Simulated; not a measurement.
# CrIr3: varying the input, part 2 of 2

Aim: change settings of a sound input for CrIr3 at random, sound and unsound, see how each run ends, and step back from each failure until it runs.

DFT PBE, scalar-relativistic, plane waves, PAW for the reference; the trials change it, as their inputs show. Earlier steps stand in the parts before.

These settings were drawn at random to show what each does; none of the numbers is a converged property of the crystal.

The input of step 2, to which the differences refer:

```yaml
crystal:
  lattice:
    - [3.8141374133, 0.0, 0.0]
    - [0.0, 3.8141374133, 0.0]
    - [0.0, 0.0, 3.8141374133]
  atoms:
    - { symbol: Cr, position: [0.0, 0.0, 0.0], spin: -3.0 }
    - { symbol: Ir, position: [0.0, 0.5, 0.5], spin: 1.0 }
    - { symbol: Ir, position: [0.5, 0.5, 0.0], spin: 1.0 }
    - { symbol: Ir, position: [0.5, 0.0, 0.5], spin: 1.0 }
basis:
  ecutwfc: 420
kpoints:
  mp_grid: { grid: [4, 4, 4] }
hamiltonian:
  xc: pbe
scf:
  occupations: { method: gaussian, width: 0.1 }
  lower_state_search: "off"
output:
  forces: true
  stress: true
  eigenvalues: true
  populations: true
magnetization:
  spin_polarized: true
```

### Step 6. Trial 3, with the task set back

input.yaml

```yaml
crystal:
  lattice:
    - [3.8761196119, 0.0127795365, 0.0051360785]
    - [0.0127795365, 3.8544217905, 0.0733156736]
    - [0.0051360785, 0.0733156736, 3.8307786947]
  atoms:
    - { symbol: Cr, position: [0.0, 0.0, 0.0], spin: -1.77 }
    - { symbol: Ir, position: [0.0, 0.5, 0.5], spin: 0.24 }
    - { symbol: Ir, position: [0.5, 0.5, 0.0], spin: 0.24 }
    - { symbol: Ir, position: [0.5, 0.0, 0.5], spin: 0.24 }
basis:
  ecutwfc: "15 Ry"
  ecutrho_ratio: 4
kpoints:
  mp_grid: { grid: [1, 1, 5] }
hamiltonian:
  xc: pbe
scf:
  occupations: { method: fermi_dirac }
  lower_state_search: "off"
  max_iter: 8
  convergence: { dr2_threshold: "1e-21 eV" }
output:
  forces: false
  stress: true
  eigenvalues: true
  populations: true
magnetization:
  spin_polarized: true
```

The run is started by

```sh
> dft run input.yaml --threads 1 --pin off --max-ram 1331MiB --backend cpu --events-out ev --progress --plain --runs-dir out
```

The log of the run:

```text
Warning: basis.ecutwfc = 204.08539684490998 eV is below the records' recommended 420 eV, and the density's cutoff is lower with it unless basis.ecutrho_ratio is high enough to keep the records' density cutoff: compare with a run at a higher cutoff
Warning: basis.ecutrho_ratio = 4 (ecutrho = 816.3415873796399 eV) is below the records' recommended 1680 eV
Warning: basis.ecutrho_ratio 4 (ecutrho = 816.3415873796399 eV, dense FFT grid 20×18×18): the grid does not resolve the core-correction charge of Ir (measure 0.13 e/Å^2.5), Cr (0.10); warned from 0.08. The energy and each atom's force then go with where the atoms sit on the grid: on a 12-atom cubic HfO2 cell under PBE a rigid shift of all atoms moved the force on Hf by 0.18 eV/Å at 0.48, by 0.036 at 0.24 and by 0.007 at 0.11. If this deck is also warned that a cutoff or its ratio is below what is recommended, mend that before anything below. First try basis.xc_grid, which is 1 on this run (the dense grid itself), where it is not refused (2, then 3). Above 1 the core-correction charge is laid on the exchange–correlation grid, and this warning is never given, whether or not the level is enough: its absence clears nothing. Test the level that you keep as below, above all under a meta-GGA. That key's page has a check by the forces of two runs, which can only reject a level. A larger basis.ecutrho_ratio can raise measure and error alike: a --dry-run at basis.xc_grid: 1 prints this line at no cost. To test a result, follow "To test a result" on basis.ecutrho_ratio's page in the input reference, which also says what the measure is; its shift on this grid is (0.007143, 0.015873, 0.023810), in fractions of the lattice vectors of the cell that is solved
Warning: RAYON_NUM_THREADS=1 ignored (pool sized by the plan → 1); use --threads N
Engine: dft, x86_64-unknown-linux-gnu
Pseudopotentials: kind: paw
Pseudopotential: Cr, paw, valence charge 14, recommended cutoff 420 eV (normal), Cr.paw
Pseudopotential: Ir, paw, valence charge 17, recommended cutoff 420 eV (normal), Ir.paw
Functional definition: PBE
  parameter kappa = 0.804
  parameter beta = 0.06672455060314922
  exchange = pbe_x(kappa = kappa, mu = beta*pi^2/3)
  correlation = pbe_c(beta = beta)
Crystal: 4 atoms, lattice volume = 57.211 Å³
Basis set: ecut = 204.08539684490998 eV, 383 PW (Γ)
Bands: 41, of which v1, the nominal top of the filled ones, is band 33 counted from 1 (32 counted from 0)
Symmetry: 2 space group operations
Space group: P-1 (ITA 2), of the structure as read, at distance tolerance 3.9e-5 Å
Magnetic group: BNS 2.4 (UNI 4), of the structure as read, at distance tolerance 3.9e-5 Å
k-points: 3 of 5
Non-local potential: Cr, projectors of the file, l = 0: 3, l = 1: 2, l = 2: 3, l = 3: 1
Non-local potential: Ir, projectors of the file, l = 0: 3, l = 1: 2, l = 2: 2, l = 3: 1
PAW form: soft (Blöchl's): semilocal exchange-correlation on the pseudo side does not see the compensation charge
PAW one-centre angular grid: Cr, 590 points (default); XC on 64 Gauss nodes
PAW one-centre angular grid: Ir, 590 points (default); XC on 64 Gauss nodes
Initial density: superposition of atomic densities (chi_scale 0.1, normalization cell, long waves kept (reshape's long-wave potential 0.00 eV rms))
Starting moments: Σ|m| = 2.49 μB on 4 of 4 sites
Initial wavefunctions: pseudopotential atomic-orbital guess
Functional: x = pbe(κ = 0.804, μ = 0.2195149727645171), c = pbe(β = 0.06672455060314922)
SCF iter   1: F=—  HF=-39154.274468 eV  |F-HF|=—  |Δ(HF+E_count)|=         —  Δρ=1.38e-1 (↑9.41e-2 ↓1.38e-1)  dr2=2.24e1  dr2_m=7.49e-1  M=-1.188 μB ∫|m|=1.655 μB  β_m=0.30  ethr=3.10e-3  ⟨swp⟩=4.8  Hψ=708  notcnv=0
preconditioner: auto → Kerker (q_TF=auto, 2.787 Å⁻¹)  [metal: Δε(μ)=0.005 eV  Ē_g=7.353 eV  σ=0.100 eV  W_gap=0.01  n_scr=20 (ndim 8)  ℏωp=28.2 eV  f_vac=0.000  D(μ)=6.93/eV (n_scr^D=90)]
spin=Collinear: Kerker preconditioning applied to the charge; magnetization (m = ρ↑ − ρ↓) channel mixes plain (no charge-response kernel on spin).
SCF iter   2: F=—  HF=-39150.342920 eV  |F-HF|=—  |Δ(HF+E_count)|=    3.93e0  Δρ=8.16e-2 (↑8.16e-2 ↓6.22e-2)  dr2=1.32e1  dr2_m=2.03e-1  M=-0.946 μB ∫|m|=1.703 μB  β_m=0.30  ethr=3.10e-3  ⟨swp⟩=2.0  Hψ=522  notcnv=0
SCF iter   3: F=—  HF=-39149.069849 eV  |F-HF|=—  |Δ(HF+E_count)|=    1.27e0  Δρ=4.69e-2 (↑4.69e-2 ↓4.39e-2)  dr2=2.45e0  dr2_m=8.39e-2  M=-1.465 μB ∫|m|=1.933 μB  β_m=0.30  ethr=3.10e-3  ⟨swp⟩=2.0  Hψ=385  notcnv=0
SCF iter   4: F=—  HF=-39147.986480 eV  |F-HF|=—  |Δ(HF+E_count)|=    1.08e0  Δρ=2.55e-2 (↑1.95e-2 ↓2.55e-2)  dr2=1.70e-1  dr2_m=1.92e-1  M=-1.922 μB ∫|m|=2.307 μB  β_m=0.30  ethr=3.10e-3  ⟨swp⟩=2.5  Hψ=523  notcnv=0
SCF iter   5: F=—  HF=-39148.041009 eV  |F-HF|=—  |Δ(HF+E_count)|=   5.45e-2  Δρ=1.89e-2 (↑1.84e-2 ↓1.89e-2)  dr2=6.76e-2  dr2_m=1.60e-1  M=-2.053 μB ∫|m|=2.442 μB  β_m=0.30  ethr=2.62e-4  ⟨swp⟩=1.0  Hψ=254  notcnv=0
SCF iter   6: F=—  HF=-39148.075291 eV  |F-HF|=—  |Δ(HF+E_count)|=   3.43e-2  Δρ=1.61e-2 (↑1.45e-2 ↓1.61e-2)  dr2=1.52e-2  dr2_m=1.21e-1  M=-2.138 μB ∫|m|=2.522 μB  β_m=0.30  ethr=1.04e-4  ⟨swp⟩=3.0  Hψ=1260  notcnv=0
SCF iter   7: F=—  HF=-39148.104298 eV  |F-HF|=—  |Δ(HF+E_count)|=   2.90e-2  Δρ=1.65e-2 (↑1.65e-2 ↓1.29e-2)  dr2=2.64e-2  dr2_m=1.09e-1  M=-2.248 μB ∫|m|=2.650 μB  β_m=0.30  ethr=2.34e-5  ⟨swp⟩=3.0  Hψ=1214  notcnv=0
SCF iter   8: F=—  HF=-39148.127051 eV  |F-HF|=—  |Δ(HF+E_count)|=   2.28e-2  Δρ=1.40e-2 (↑1.40e-2 ↓1.34e-2)  dr2=2.83e-3  dr2_m=9.69e-2  M=-2.357 μB ∫|m|=2.736 μB  β_m=0.30  ethr=2.34e-5  ⟨swp⟩=2.5  Hψ=1062  notcnv=0
Error: did not converge after 8 iterations: magnetization_residual = 9.69e-2 (threshold 1.00e-21), under the density mixer `msr1`, which `scf.mixing.algorithm: auto` chose by the deck's other keys (type `scf.mixing.algorithm: msr1` to keep it); raise `scf.max_iter`, which need not help a stalled SCF, or adjust the mixing (`scf.mixing`) or, under a smearing, its width (`scf.occupations.width`, in either direction: another width is another result); this SCF holds its density and magnetisation to the symmetry operations that it keeps, and cannot end on a state that breaks one of them: if the state sought breaks one, re-run with `crystal.symmetry.detect: false`, without `crystal.symmetry.time_reversal: true`, on a non-collinear deck whose state breaks time reversal, with `crystal.symmetry.time_reversal: false` beside it (there exact exchange or a DFT+U term alone can polarise the run; a magnetic state wants starting moments), where the deck allows it (that run may end on another state, and need not converge either) — the other mixer that `auto` picks from is left to try (`scf.mixing.algorithm: broyden`); it can need more iterations, either can converge an SCF that the other leaves open, and the two can end on different states; the input reference at `scf.mixing.algorithm` says more, and from which start to try it
```

Wall time 7 s (1 thread of an x86-64 CPU, shared host); peak memory 0.25 GiB.

The run stops unconverged after 8 SCF iterations.

### Step 7. Trial 3, with the SCF limits set back

input.yaml: that of step 6 with these lines changed.

```diff
@@ -20,4 +20,3 @@
   lower_state_search: "off"
-  max_iter: 8
-  convergence: { dr2_threshold: "1e-21 eV" }
+  max_iter: 62
 output:
```

The run is started by

```sh
> dft run input.yaml --threads 1 --pin off --max-ram 1331MiB --backend cpu --events-out ev --progress --plain --runs-dir out
```

The log of the run, cut to the lines that bear on the results:

```text
Warning: basis.ecutwfc = 204.08539684490998 eV is below the records' recommended 420 eV, and the density's cutoff is lower with it unless basis.ecutrho_ratio is high enough to keep the records' density cutoff: compare with a run at a higher cutoff
Warning: basis.ecutrho_ratio = 4 (ecutrho = 816.3415873796399 eV) is below the records' recommended 1680 eV
Warning: basis.ecutrho_ratio 4 (ecutrho = 816.3415873796399 eV, dense FFT grid 20×18×18): the grid does not resolve the core-correction charge of Ir (measure 0.13 e/Å^2.5), Cr (0.10); warned from 0.08. The energy and each atom's force then go with where the atoms sit on the grid: on a [...]
Warning: RAYON_NUM_THREADS=1 ignored (pool sized by the plan → 1); use --threads N
[...]
Pseudopotentials: kind: paw
Pseudopotential: Cr, paw, valence charge 14, recommended cutoff 420 eV (normal), Cr.paw
Pseudopotential: Ir, paw, valence charge 17, recommended cutoff 420 eV (normal), Ir.paw
Functional definition: PBE
[...]
Crystal: 4 atoms, lattice volume = 57.211 Å³
Basis set: ecut = 204.08539684490998 eV, 383 PW (Γ)
Bands: 41, of which v1, the nominal top of the filled ones, is band 33 counted from 1 (32 counted from 0)
Symmetry: 2 space group operations
[...]
SCF iter  23: F=-39148.218343 eV  HF=-39148.218343 eV  |F-HF|=2.85e-8  |Δ(HF+E_count)|=  4.15e-10  Δρ=3.96e-6 (↑3.96e-6 ↓3.22e-6)  dr2=3.32e-8  dr2_m=2.41e-9  M=-2.942 μB ∫|m|=3.317 μB  ethr=1.54e-10  ⟨swp⟩=3.0  Hψ=560  notcnv=0
[...]
SCF converged after 23 iterations
Magnetization: -2.9421 μB (31.0290 up, 33.9710 down)
Absolute magnetization: 3.3273 μB (∫|ρ↑−ρ↓|, with the PAW one-centre terms)
Spin contamination: 0.3613 ħ² per cell (⟨S²⟩ above its minimum at these occupations)
Per-site moments (μB) at R_I (Å): [(-2.708248770841526, 1.0994372924438427), (0.03697100105681242, 1.0994372924438427), (-0.15579412439663742, 1.0994372924438427), (0.06080287068427878, 1.0994372924438427)]
Free energy (F): -39148.218343 eV
[...]
E sigma→0 (E₀):  -39148.102278 eV
Entropy (-TS):   -0.232131 eV (-58.033 meV/atom)
Fermi energy:    23.759999 eV
[...]
--- Stress (GPa, compression-positive) ---
        0.299577       2.453217       0.638949
        2.453216      -3.459149      -0.259854
        0.638948      -0.259855      49.209472
  P = ⅓ Tr σ = 15.3500 GPa (153.500 kbar)
--- Band table (eV; the first three rows and the last of 6) ---
[...]
--- Löwdin populations: 4 sites ---
  site symbol       q [e]    m [muB]
     0     Cr     13.9190    -2.8696
     1     Ir     16.8290     0.0302
     2     Ir     16.8397    -0.1376
     3     Ir     16.8283     0.0535
  spilling = 0.008984 (of n_electrons = 65.000000)
```

It took 12 s on 1 thread of an x86-64 CPU, shared host; peak memory 0.29 GiB.

The run converges in 23 SCF iterations on 3 irreducible k-points: energy 9.11 eV per atom above the reference, pressure 15.35 GPa, no gap on the mesh, cell moment -2.94 μB. It warns that the cutoff lies under the recommended one.

### Step 8. The trials side by side

The summary covers parts 1 to 2.

```
trial                                                                                                                              keys drawn  first outcome                  set back  last run, energy against the reference (per atom)  its CPU time
    1                                           the wavefunction cutoff, the k-points, the occupations, the density cutoff, the spin settings      converged                      none                                                n/a         5.2 s
    2                                                               the wavefunction cutoff, the k-points, the occupations, the spin settings      converged                      none                                           -104 meV         5.7 s
    3  the structure, the wavefunction cutoff, the SCF limits, the k-points, the occupations, the outputs asked, the density cutoff, the task        refused  the task, the SCF limits                                            9.11 eV         3.5 s
```

Of the 3 drawn inputs in this table 2 converged at once. Energies (at zero smearing) are compared only where functional, U, dispersion, potentials, charge, fields and number of atoms are the reference's. Settings here are deliberately varied, not converged.
